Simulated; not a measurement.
# Sn3Se (Fm-3m): equation of state

Aim: energy against volume of Sn3Se in PBEsol, for its equilibrium volume and stiffness.

All numbers are computed with an electronic-structure code; they aren't measurements. Logs are shortened: lines on timing, memory, paths and dates and some standing lists are left out, and cuts for length are marked.

## (1) Starting point

It takes space group Fm-3m (No. 225, cubic). The conventional cell has a = 7.466 Å, b = 7.466 Å, c = 7.466 Å, α = 90.00°, β = 90.00°, γ = 90.00°. Sn (site symmetry m-3m) is surrounded by 8 Sn at 3.23 Å. Sn (site symmetry -43m) is surrounded by 4 Sn at 3.23 Å and 4 Se at 3.23 Å. Se (site symmetry m-3m) has 8 Sn at 3.23 Å as nearest neighbours.

The cell comes from a database or a generator and needn't be the stable form of this composition.

## (2) Equation of state, PBEsol

Potentials or basis: all-electron LAPW, scalar-relativistic.

No new run: the results of the series are fitted here.

Results:

* Equilibrium volume: 24.43 Å³/atom (rough: see the caveat)
* Bulk modulus: 59 GPa (rough)

Energy against volume, from the lowest point:
```
volume (Å³/atom)  energy (meV/atom)
          24.452               0.00
          24.973               2.16
          25.493               7.91
          26.013              16.82
          26.533              28.50
          27.054              42.65
          27.574              58.96
```

Caveat: the minimum lies near or beyond the end of the volumes run.

The PBEsol equation of state behind this (4 atoms in its input) took 44 s on 2 threads of Intel Xeon 6975P-C (Granite Rapids). The host was shared, and the program was a development build.
